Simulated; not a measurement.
**Cu2O: a point defect seen from the nuclei (As on an O site)**

How do the nuclei near a point defect see it? The defect is As on an O site in Cu2O (cell charge -1), first unrelaxed. The cell is a supercell built from a structure deposited in the COD (the entry's cell lengths or inner coordinates differ somewhat from later room-temperature determinations). Planned: a single point, then a relaxation, then r2SCAN, then a check of total_charge with ecutwfc.

The COD entry's cell or inner coordinates are ideal or old and differ from later refinements, so a difference from it is no clean test against experiment.

Program: an electronic-structure code. Level of theory: DFT, PBE, plane-wave PAW, default files, scalar-relativistic, as far as a step names no other. These are calculated values, not measurements.

1 further run of the same task is left out (it didn't finish).

## (1) The starting structure

The structure is cubic, space group I-43m (No. 217). The conventional cell has a = 8.520 Å, b = 8.520 Å, c = 8.520 Å, α = 90.00°, β = 90.00°, γ = 90.00°. Around Cu (site symmetry 3m) lie 1 As at 1.84 Å and 1 O at 1.84 Å. Around Cu (site symmetry m) lie 2 O at 1.84 Å. As (site symmetry -43m) is surrounded by 4 Cu at 1.84 Å. Around O (site symmetry -42m) lie 4 Cu at 1.84 Å. O (site symmetry 3m) is surrounded by 4 Cu at 1.84 Å.

Coordinates:

```
CELL_PARAMETERS angstrom
-4.26000 4.26000 4.26000
4.26000 -4.26000 4.26000
4.26000 4.26000 -4.26000
ATOMIC_POSITIONS crystal
Cu 0.25000 0.25000 0.25000
Cu 0.75000 0.75000 0.25000
Cu 0.75000 0.25000 0.75000
Cu 0.25000 0.75000 0.75000
Cu 0.75000 0.50000 0.50000
Cu 0.25000 0.00000 0.50000
Cu 0.25000 0.50000 0.00000
Cu 0.75000 0.00000 0.00000
Cu 0.50000 0.50000 0.75000
Cu 0.00000 0.00000 0.75000
Cu 0.00000 0.50000 0.25000
Cu 0.50000 0.00000 0.25000
Cu 0.50000 0.75000 0.50000
Cu 0.00000 0.25000 0.50000
Cu 0.00000 0.75000 0.00000
Cu 0.50000 0.25000 0.00000
As 0.00000 0.00000 0.00000
O 0.50000 0.50000 0.00000
O 0.50000 0.00000 0.50000
O 0.00000 0.50000 0.50000
O 0.50000 0.50000 0.50000
O 0.00000 0.00000 0.50000
O 0.00000 0.50000 0.00000
O 0.50000 0.00000 0.00000
```

Atom 17 of the input is the impurity.

## (2) First run, atoms as given

File input.yaml:

```yaml
crystal:
  lattice:
    - [-4.26, 4.26, 4.26]
    - [4.26, -4.26, 4.26]
    - [4.26, 4.26, -4.26]
  atoms:
    - { symbol: Cu, position: [0.25, 0.25, 0.25] }
    - { symbol: Cu, position: [0.75, 0.75, 0.25] }
    - { symbol: Cu, position: [0.75, 0.25, 0.75] }
    - { symbol: Cu, position: [0.25, 0.75, 0.75] }
    - { symbol: Cu, position: [0.75, 0.5, 0.5] }
    - { symbol: Cu, position: [0.25, 0.0, 0.5] }
    - { symbol: Cu, position: [0.25, 0.5, 0.0] }
    - { symbol: Cu, position: [0.75, 0.0, 0.0] }
    - { symbol: Cu, position: [0.5, 0.5, 0.75] }
    - { symbol: Cu, position: [0.0, 0.0, 0.75] }
    - { symbol: Cu, position: [0.0, 0.5, 0.25] }
    - { symbol: Cu, position: [0.5, 0.0, 0.25] }
    - { symbol: Cu, position: [0.5, 0.75, 0.5] }
    - { symbol: Cu, position: [0.0, 0.25, 0.5] }
    - { symbol: Cu, position: [0.0, 0.75, 0.0] }
    - { symbol: Cu, position: [0.5, 0.25, 0.0] }
    - { symbol: As, position: [0.0, 0.0, 0.0] }
    - { symbol: O, position: [0.5, 0.5, 0.0] }
    - { symbol: O, position: [0.5, 0.0, 0.5] }
    - { symbol: O, position: [0.0, 0.5, 0.5] }
    - { symbol: O, position: [0.5, 0.5, 0.5] }
    - { symbol: O, position: [0.0, 0.0, 0.5] }
    - { symbol: O, position: [0.0, 0.5, 0.0] }
    - { symbol: O, position: [0.5, 0.0, 0.0] }
total_charge: -1
kpoints:
  mp_grid: { grid: [3, 3, 3] }
scf:
  occupations: { method: fermi_dirac, width: 0.01 }
hamiltonian:
  xc: pbe
  pseudopotentials: { kind: paw }
output:
  forces: true
  stress: true
  populations: true
  efg:
    quadrupole_moments_barn: { Cu: -0.22, As: 0.311, O: -0.02558 }
    contact_densities: true
```

Launch:

```sh
$ dft run input.yaml --threads 1 --pin off --max-ram 3072MiB --backend cpu --events-out ev --progress --plain --runs-dir out
```

Standard output:

```text
Warning: RAYON_NUM_THREADS=1 ignored (pool sized by the plan → 1); use --threads N
Engine: dft, x86_64-unknown-linux-gnu
Pseudopotentials: kind: paw
Pseudopotential: Cu, paw, valence charge 19, recommended cutoff 420 eV (normal), Cu.paw
Pseudopotential: As, paw, valence charge 15, recommended cutoff 420 eV (normal), As.paw
Pseudopotential: O, paw, valence charge 6, recommended cutoff 420 eV (normal), O.paw
Functional definition: PBE
  parameter kappa = 0.804
  parameter beta = 0.06672455060314922
  exchange = pbe_x(kappa = kappa, mu = beta*pi^2/3)
  correlation = pbe_c(beta = beta)
Crystal: 24 atoms, lattice volume = 309.235 Å³
Basis set: ecut = 420 eV, 6051 PW (Γ), exchange–correlation on 100×100×100 points (8 copies of the dense FFT grid, shifted against one another)
Bands: 218, of which v1, the nominal top of the filled ones, is band 181 counted from 1 (180 counted from 0)
Symmetry: 24 space group operations
Space group: I-43m (ITA 217), of the structure as read, at distance tolerance 6.8e-5 Å
k-points: 4 of 27 (time reversal used)
Non-local potential: Cu, projectors of the file, l = 0: 3, l = 1: 2, l = 2: 3, l = 3: 1
Non-local potential: As, projectors of the file, l = 0: 2, l = 1: 2, l = 2: 3, l = 3: 1
Non-local potential: O, projectors of the file, l = 0: 2, l = 1: 2, l = 2: 1
PAW form: soft (Blöchl's): semilocal exchange-correlation on the pseudo side does not see the compensation charge
PAW one-centre angular grid: Cu, 590 points (default); XC on 64 Gauss nodes
PAW one-centre angular grid: As, 590 points (default); XC on 64 Gauss nodes
PAW one-centre angular grid: O, 110 points (default); XC on 64 Gauss nodes
Initial density: superposition of atomic densities (neutral atoms scaled as one to the charged cell's electrons: chi_scale 0, normalization atom), corrected by the library's trained network
Initial wavefunctions: pseudopotential atomic-orbital guess
Functional: x = pbe(κ = 0.804, μ = 0.2195149727645171), c = pbe(β = 0.06672455060314922)
SCF iter   1: F=—  HF=-114803.033407 eV  |F-HF|=—  |Δ(HF+E_count)|=         —  Δρ=4.84e-2  dr2=4.57e0  ethr=1.77e-3  ⟨swp⟩=6.0  Hψ=3233  notcnv=0  defer=1
preconditioner: auto → Resta (q_TF=auto, 2.801 Å⁻¹)  ε∞=11.0  [insulator: Δε(μ)=0.341 eV  Ē_g=10.003 eV  σ=0.010 eV  W_gap=1.00  n_scr=134 (ndim 8)  ℏωp=31.6 eV  f_vac=0.016  D(μ)=0.00/eV (n_scr^D=0)  ε∞_Penn≈11.0]
SCF iter   2: F=—  HF=-114802.716933 eV  |F-HF|=—  |Δ(HF+E_count)|=   3.16e-1  Δρ=3.17e-2  dr2=1.51e0  ethr=1.26e-3  ⟨swp⟩=2.2  Hψ=1360  notcnv=0  defer=116
SCF iter   3: F=—  HF=-114802.169380 eV  |F-HF|=—  |Δ(HF+E_count)|=   5.48e-1  Δρ=5.40e-3  dr2=1.03e-1  ethr=4.16e-4  ⟨swp⟩=2.8  Hψ=1260  notcnv=0  defer=116
SCF iter   4: F=—  HF=-114802.167100 eV  |F-HF|=—  |Δ(HF+E_count)|=   2.28e-3  Δρ=3.81e-3  dr2=2.13e-2  ethr=2.86e-5  ⟨swp⟩=2.0  Hψ=1366  notcnv=0  defer=116
SCF iter   5: F=—  HF=-114802.181693 eV  |F-HF|=—  |Δ(HF+E_count)|=   1.46e-2  Δρ=3.77e-3  dr2=2.77e-2  ethr=5.88e-6  ⟨swp⟩=2.5  Hψ=1522  notcnv=0  defer=116
SCF iter   6: F=—  HF=-114802.184714 eV  |F-HF|=—  |Δ(HF+E_count)|=   3.02e-3  Δρ=7.85e-4  dr2=1.60e-3  ethr=5.88e-6  ⟨swp⟩=2.0  Hψ=1261  notcnv=0  defer=116
SCF iter   7: F=—  HF=-114802.184411 eV  |F-HF|=—  |Δ(HF+E_count)|=   3.03e-4  Δρ=2.41e-4  dr2=2.42e-4  ethr=4.41e-7  ⟨swp⟩=2.0  Hψ=1175  notcnv=0  defer=116
SCF iter   8: F=—  HF=-114802.184456 eV  |F-HF|=—  |Δ(HF+E_count)|=   4.52e-5  Δρ=1.17e-4  dr2=4.10e-5  ethr=6.70e-8  ⟨swp⟩=2.0  Hψ=1224  notcnv=0  defer=116
SCF iter   9: F=—  HF=-114802.184302 eV  |F-HF|=—  |Δ(HF+E_count)|=   1.54e-4  Δρ=4.74e-5  dr2=6.81e-6  ethr=1.13e-8  ⟨swp⟩=2.0  Hψ=1224  notcnv=0  defer=116
SCF iter  10: F=—  HF=-114802.184301 eV  |F-HF|=—  |Δ(HF+E_count)|=   6.33e-7  Δρ=1.57e-5  dr2=5.87e-7  ethr=1.88e-9  ⟨swp⟩=2.0  Hψ=1224  notcnv=0  defer=116
SCF iter  11: F=—  HF=-114802.184301 eV  |F-HF|=—  |Δ(HF+E_count)|=   1.56e-8  Δρ=9.58e-6  dr2=2.34e-7  ethr=1.62e-10  ⟨swp⟩=2.0  Hψ=1204  notcnv=0  defer=116
SCF iter  12: F=-114802.184301 eV  HF=-114802.184301 eV  |F-HF|=3.31e-8  |Δ(HF+E_count)|=   2.03e-8  Δρ=4.04e-6  dr2=4.24e-8  ethr=2.76e-11  ⟨swp⟩=9.2  Hψ=3954  notcnv=0
SCF 1 converged in 12 iterations: F = -114802.184301 eV  dr2 = 4.24e-8
SCF converged after 12 iterations
Free energy (F): -114802.184301 eV
Harris-Foulkes:  -114802.184301 eV  (|F-HF|=3.31e-8)
Internal energy: -114802.184301 eV  (E = F + TS)
E sigma→0 (E₀):  -114802.184301 eV
Fermi energy:    12.122865 eV
--- Per-component energies (eV) ---
  E_band       = -7335.096569
  E_kinetic    = 6151.948125
  E_local      = -80338.299177  (includes V_loc(G=0)·N_el)
  E_nonlocal   = 6004.939821
  E_hartree    = 35393.875725
  E_xc         = -2022.938197
  E_vxc        = -2579.466362  (∫ρ·V_xc dr)
  E_paw        = -29613.791984  (= ΣΔE_a)
  E_vpaw       = -7361.949044  (= ΣTr[D̂ρ^β])
  E_aug_tail   = 0.022006  (compensation charges beyond the density's cutoff)
  E_ewald      = -50377.940620
  E_smearing   = -0.000000  (= −TS)
  E_closure    = -0.000000  (closes the sum)
  E_deformation_potential = -17.196773  (in the stress; not in F)
  Σ components = -114802.184301   (vs F -114802.184301, Δ=0.00e0)
--- Forces (eV/Å), atoms counted from 1 ---
  atom   1  Cu     5.51280783     5.51280783     5.51280783
  atom   2  Cu     0.02003728     0.02003728     0.00395072
  atom   3  Cu     0.02003728     0.00395072     0.02003728
  atom   4  Cu     0.00395072     0.02003728     0.02003728
  atom   5  Cu     0.00395072    -0.02003728    -0.02003728
  atom   6  Cu     0.02003728    -0.00395072    -0.02003728
  atom   7  Cu     0.02003728    -0.02003728    -0.00395072
  atom   8  Cu     5.51280783    -5.51280783    -5.51280783
  atom   9  Cu    -0.02003728    -0.02003728     0.00395072
  atom  10  Cu    -5.51280783    -5.51280783     5.51280783
  atom  11  Cu    -0.00395072    -0.02003728     0.02003728
  atom  12  Cu    -0.02003728    -0.00395072     0.02003728
  atom  13  Cu    -0.02003728     0.00395072    -0.02003728
  atom  14  Cu    -0.00395072     0.02003728    -0.02003728
  atom  15  Cu    -5.51280783     5.51280783    -5.51280783
  atom  16  Cu    -0.02003728     0.02003728    -0.00395072
  atom  17  As    -0.00000000    -0.00000000    -0.00000000
  atom  18  O      0.00000000     0.00000000     0.00000000
  atom  19  O     -0.00000000     0.00000000     0.00000000
  atom  20  O     -0.00000000     0.00000000    -0.00000000
  atom  21  O      0.39665374     0.39665374     0.39665374
  atom  22  O     -0.39665374    -0.39665374     0.39665374
  atom  23  O     -0.39665374     0.39665374    -0.39665374
  atom  24  O      0.39665374    -0.39665374    -0.39665374
  max |Σ_I F_I| component: 1.11e-15 eV/Å
--- Stress (GPa, compression-positive) ---
       18.655883      -0.000000      -0.000000
        0.000000      18.655883      -0.000000
       -0.000000      -0.000000      18.655883
  P = ⅓ Tr σ = 18.6559 GPa (186.559 kbar)
--- PAW observables at the nuclei: V_zz in 10²¹ V/m², potentials from the cell's mean, atoms counted from 1 ---
  atom   1  Cu V_zz =   -11.098509   η = 0.0000   by run symmetry: allowed   C_q = +59.0394 MHz
            electrostatic potential = -3757.195296 V   contact ρ = 147575.777605 e/Å³
  atom   2  Cu V_zz =    -6.189358   η = 0.3385   by run symmetry: allowed   C_q = +32.9248 MHz
            electrostatic potential = -3757.397078 V   contact ρ = 147557.279310 e/Å³
  atom   3  Cu V_zz =    -6.189358   η = 0.3385   by run symmetry: allowed   C_q = +32.9248 MHz
            electrostatic potential = -3757.397078 V   contact ρ = 147557.279310 e/Å³
  atom   4  Cu V_zz =    -6.189358   η = 0.3385   by run symmetry: allowed   C_q = +32.9248 MHz
            electrostatic potential = -3757.397078 V   contact ρ = 147557.279310 e/Å³
  atom   5  Cu V_zz =    -6.189358   η = 0.3385   by run symmetry: allowed   C_q = +32.9248 MHz
            electrostatic potential = -3757.397078 V   contact ρ = 147557.279310 e/Å³
  atom   6  Cu V_zz =    -6.189358   η = 0.3385   by run symmetry: allowed   C_q = +32.9248 MHz
            electrostatic potential = -3757.397078 V   contact ρ = 147557.279310 e/Å³
  atom   7  Cu V_zz =    -6.189358   η = 0.3385   by run symmetry: allowed   C_q = +32.9248 MHz
            electrostatic potential = -3757.397078 V   contact ρ = 147557.279310 e/Å³
  atom   8  Cu V_zz =   -11.098509   η = 0.0000   by run symmetry: allowed   C_q = +59.0394 MHz
            electrostatic potential = -3757.195296 V   contact ρ = 147575.777605 e/Å³
  atom   9  Cu V_zz =    -6.189358   η = 0.3385   by run symmetry: allowed   C_q = +32.9248 MHz
            electrostatic potential = -3757.397078 V   contact ρ = 147557.279310 e/Å³
  atom  10  Cu V_zz =   -11.098509   η = 0.0000   by run symmetry: allowed   C_q = +59.0394 MHz
            electrostatic potential = -3757.195296 V   contact ρ = 147575.777605 e/Å³
  atom  11  Cu V_zz =    -6.189358   η = 0.3385   by run symmetry: allowed   C_q = +32.9248 MHz
            electrostatic potential = -3757.397078 V   contact ρ = 147557.279310 e/Å³
  atom  12  Cu V_zz =    -6.189358   η = 0.3385   by run symmetry: allowed   C_q = +32.9248 MHz
            electrostatic potential = -3757.397078 V   contact ρ = 147557.279310 e/Å³
  atom  13  Cu V_zz =    -6.189358   η = 0.3385   by run symmetry: allowed   C_q = +32.9248 MHz
            electrostatic potential = -3757.397078 V   contact ρ = 147557.279310 e/Å³
  atom  14  Cu V_zz =    -6.189358   η = 0.3385   by run symmetry: allowed   C_q = +32.9248 MHz
            electrostatic potential = -3757.397078 V   contact ρ = 147557.279310 e/Å³
  atom  15  Cu V_zz =   -11.098509   η = 0.0000   by run symmetry: allowed   C_q = +59.0394 MHz
            electrostatic potential = -3757.195296 V   contact ρ = 147575.777605 e/Å³
  atom  16  Cu V_zz =    -6.189358   η = 0.3385   by run symmetry: allowed   C_q = +32.9248 MHz
            electrostatic potential = -3757.397078 V   contact ρ = 147557.279310 e/Å³
  atom  17  As V_zz =    +0.000000   η = 0.0000   by run symmetry: forbidden   C_q = +0.0000 MHz
            electrostatic potential = -4517.781896 V   contact ρ = 235489.093772 e/Å³
  atom  18  O  V_zz =    -1.176312   η = 0.0000   by run symmetry: allowed   C_q = +0.7276 MHz
            electrostatic potential = -623.999508 V   contact ρ = 2155.804985 e/Å³
  atom  19  O  V_zz =    -1.176312   η = 0.0000   by run symmetry: allowed   C_q = +0.7276 MHz
            electrostatic potential = -623.999508 V   contact ρ = 2155.804985 e/Å³
  atom  20  O  V_zz =    -1.176312   η = 0.0000   by run symmetry: allowed   C_q = +0.7276 MHz
            electrostatic potential = -623.999508 V   contact ρ = 2155.804985 e/Å³
  atom  21  O  V_zz =    -2.819830   η = 0.0000   by run symmetry: allowed   C_q = +1.7441 MHz
            electrostatic potential = -624.245525 V   contact ρ = 2155.939977 e/Å³
  atom  22  O  V_zz =    -2.819830   η = 0.0000   by run symmetry: allowed   C_q = +1.7441 MHz
            electrostatic potential = -624.245525 V   contact ρ = 2155.939977 e/Å³
  atom  23  O  V_zz =    -2.819830   η = 0.0000   by run symmetry: allowed   C_q = +1.7441 MHz
            electrostatic potential = -624.245525 V   contact ρ = 2155.939977 e/Å³
  atom  24  O  V_zz =    -2.819830   η = 0.0000   by run symmetry: allowed   C_q = +1.7441 MHz
            electrostatic potential = -624.245525 V   contact ρ = 2155.939977 e/Å³
--- Band table (eV) ---
  k-point 0: bands = ["-100.8897", "-100.8867", "-100.8867", "-100.8867", "-100.3907", "-100.3900", "-100.3900", "-100.3899", "-100.3899", "-100.3899", "-100.3899", "-100.3899", "-100.3899", "-100.3896", "-100.3896", "-100.3896", "-58.6457", "-58.6356", "-58.6356", "-58.6356", "-58.1213", "-58.1213", "-58.1209", "-58.1209", "-58.1209", "-58.1188", "-58.1188", "-58.1188", "-57.9281", "-57.9228", "-57.9228", "-57.9209", "-57.9209", "-57.9209", "-57.9153", "-57.9153", "-57.9153", "-57.9153", "-57.9153", "-57.9153", "-57.7484", "-57.7484", "-57.7468", "-57.7468", "-57.7468", "-57.7442", "-57.7442", "-57.7442", "-57.7438", "-57.7438", "-57.7438", "-57.7414", "-57.6954", "-57.6947", "-57.6947", "-57.6947", "-57.6945", "-57.6945", "-57.6936", "-57.6936", "-57.6936", "-57.6930", "-57.6930", "-57.6930", "-23.4917", "-23.4917", "-23.4917", "-23.4232", "-23.4232", "-8.4911", "-8.1876", "-8.1876", "-8.0692", "-8.0692", "-8.0692", "-7.8263", "-0.8981", "4.2069", "4.2069", "4.2069", "4.2589", "4.2589", "4.2589", "4.3923", "4.3923", "4.3923", "5.4257", "5.4257", "5.4465", "5.5310", "5.5310", "5.5310", "6.0434", "6.0434", "6.0434", "6.3014", "6.3014", "6.3014", "6.7241", "7.3528", "7.3528", "7.3528", "8.2643", "8.2643", "8.3171", "8.3171", "8.3171", "8.5785", "8.5785", "8.5785", "8.6094", "8.6094", "8.6094", "8.7220", "8.7277", "8.7277", "8.7640", "8.7640", "8.7640", "8.9725", "8.9725", "8.9725", "9.0635", "9.0635", "9.1632", "9.1632", "9.1632", "9.2733", "9.2733", "9.2733", "9.3406", "9.3406", "9.3406", "9.3685", "9.3685", "9.3685", "9.4465", "9.5404", "9.5404", "9.6229", "9.6229", "9.6229", "9.6269", "9.6269", "9.6269", "9.6428", "9.6428", "9.6914", "9.6914", "9.7039", "9.7039", "9.7039", "9.7348", "9.7720", "9.7720", "9.7720", "9.8620", "10.0007", "10.0007", "10.0007", "10.0877", "10.0877", "10.0877", "10.1353", "10.1353", "10.1353", "10.4175", "10.4175", "10.4175", "10.5822", "10.5822", "10.5822", "10.7768", "10.9628", "10.9628", "11.2871", "11.2871", "11.2871", "11.8621", "11.8621", "11.8621", "12.3727", "12.5835", "12.5835", "13.3820", "13.3820", "13.3820", "13.4103", "13.4103", "15.4544", "15.4544", "15.4544", "15.6010", "16.8415", "16.8415", "16.8415", "17.9954", "17.9954", "17.9954", "18.3259", "18.3259", "18.3259", "19.6488", "19.6488", "19.6488", "19.7476", "19.7476", "19.7476", "20.6938", "20.6938", "20.6938", "20.8558", "20.8558", "20.8558", "21.8641", "21.8641", "22.1300", "22.3957"]
[... 3 lines left out ...]
--- Löwdin populations: 24 sites ---
  site symbol       q [e]
     0     Cu     18.5360
     1     Cu     18.4612
     2     Cu     18.4612
     3     Cu     18.4612
     4     Cu     18.4612
     5     Cu     18.4612
     6     Cu     18.4612
     7     Cu     18.5360
     8     Cu     18.4612
     9     Cu     18.5360
    10     Cu     18.4612
    11     Cu     18.4612
    12     Cu     18.4612
    13     Cu     18.4612
    14     Cu     18.5360
    15     Cu     18.4612
    16     As     15.9148
    17      O      6.9551
    18      O      6.9551
    19      O      6.9551
    20      O      6.9780
    21      O      6.9780
    22      O      6.9780
    23      O      6.9780
  spilling = 0.004500 (of n_electrons = 362.000000)
```

Run time: 44 s. Hardware: 1 thread of AMD EPYC 7R43 (Zen 3), shared host; peak memory 0.86 GiB.

The run ends with gap on the mesh 0.51 eV, largest force 9.548 eV/Å, pressure 18.7 GPa.

Like atoms gathered into sites:

```
site           atoms  distance from the defect (Å)  V_zz (10²¹ V/m²)     η    C_Q (MHz)
  As              17                          0.00              0.00     –     0 (⁷⁵As)
 Cu1    1, 8, 10, 15                          1.84            -11.10  0.00  59.0 (⁶³Cu)
 Cu2   2, 3, 4, 5, …                          3.53             -6.19  0.34  32.9 (⁶³Cu)
 O21  21, 22, 23, 24                          3.69             -2.82  0.00   1.74 (¹⁷O)
 O18      18, 19, 20                          4.26             -1.18  0.00  0.728 (¹⁷O)
```

C_Q = eQV_zz/h, which is 24.18 MHz for Q = 1 b and V_zz = 10²¹ V/m²; η = (V_xx − V_yy)/V_zz. Nuclear quadrupole moments: year-2017 set (Pyykkö).

Direction of the V_zz axis (Cartesian unit vector):

| site | atom | x | y | z |
| --- | --- | --- | --- | --- |
| Cu1 | 1 | 0.58 | 0.58 | 0.58 |
| Cu2 | 2 | 0.58 | 0.58 | 0.57 |
| O18 | 18 | 0.00 | 0.00 | 1.00 |
| O21 | 21 | 0.58 | 0.58 | 0.58 |

[end of part 1 of 4]
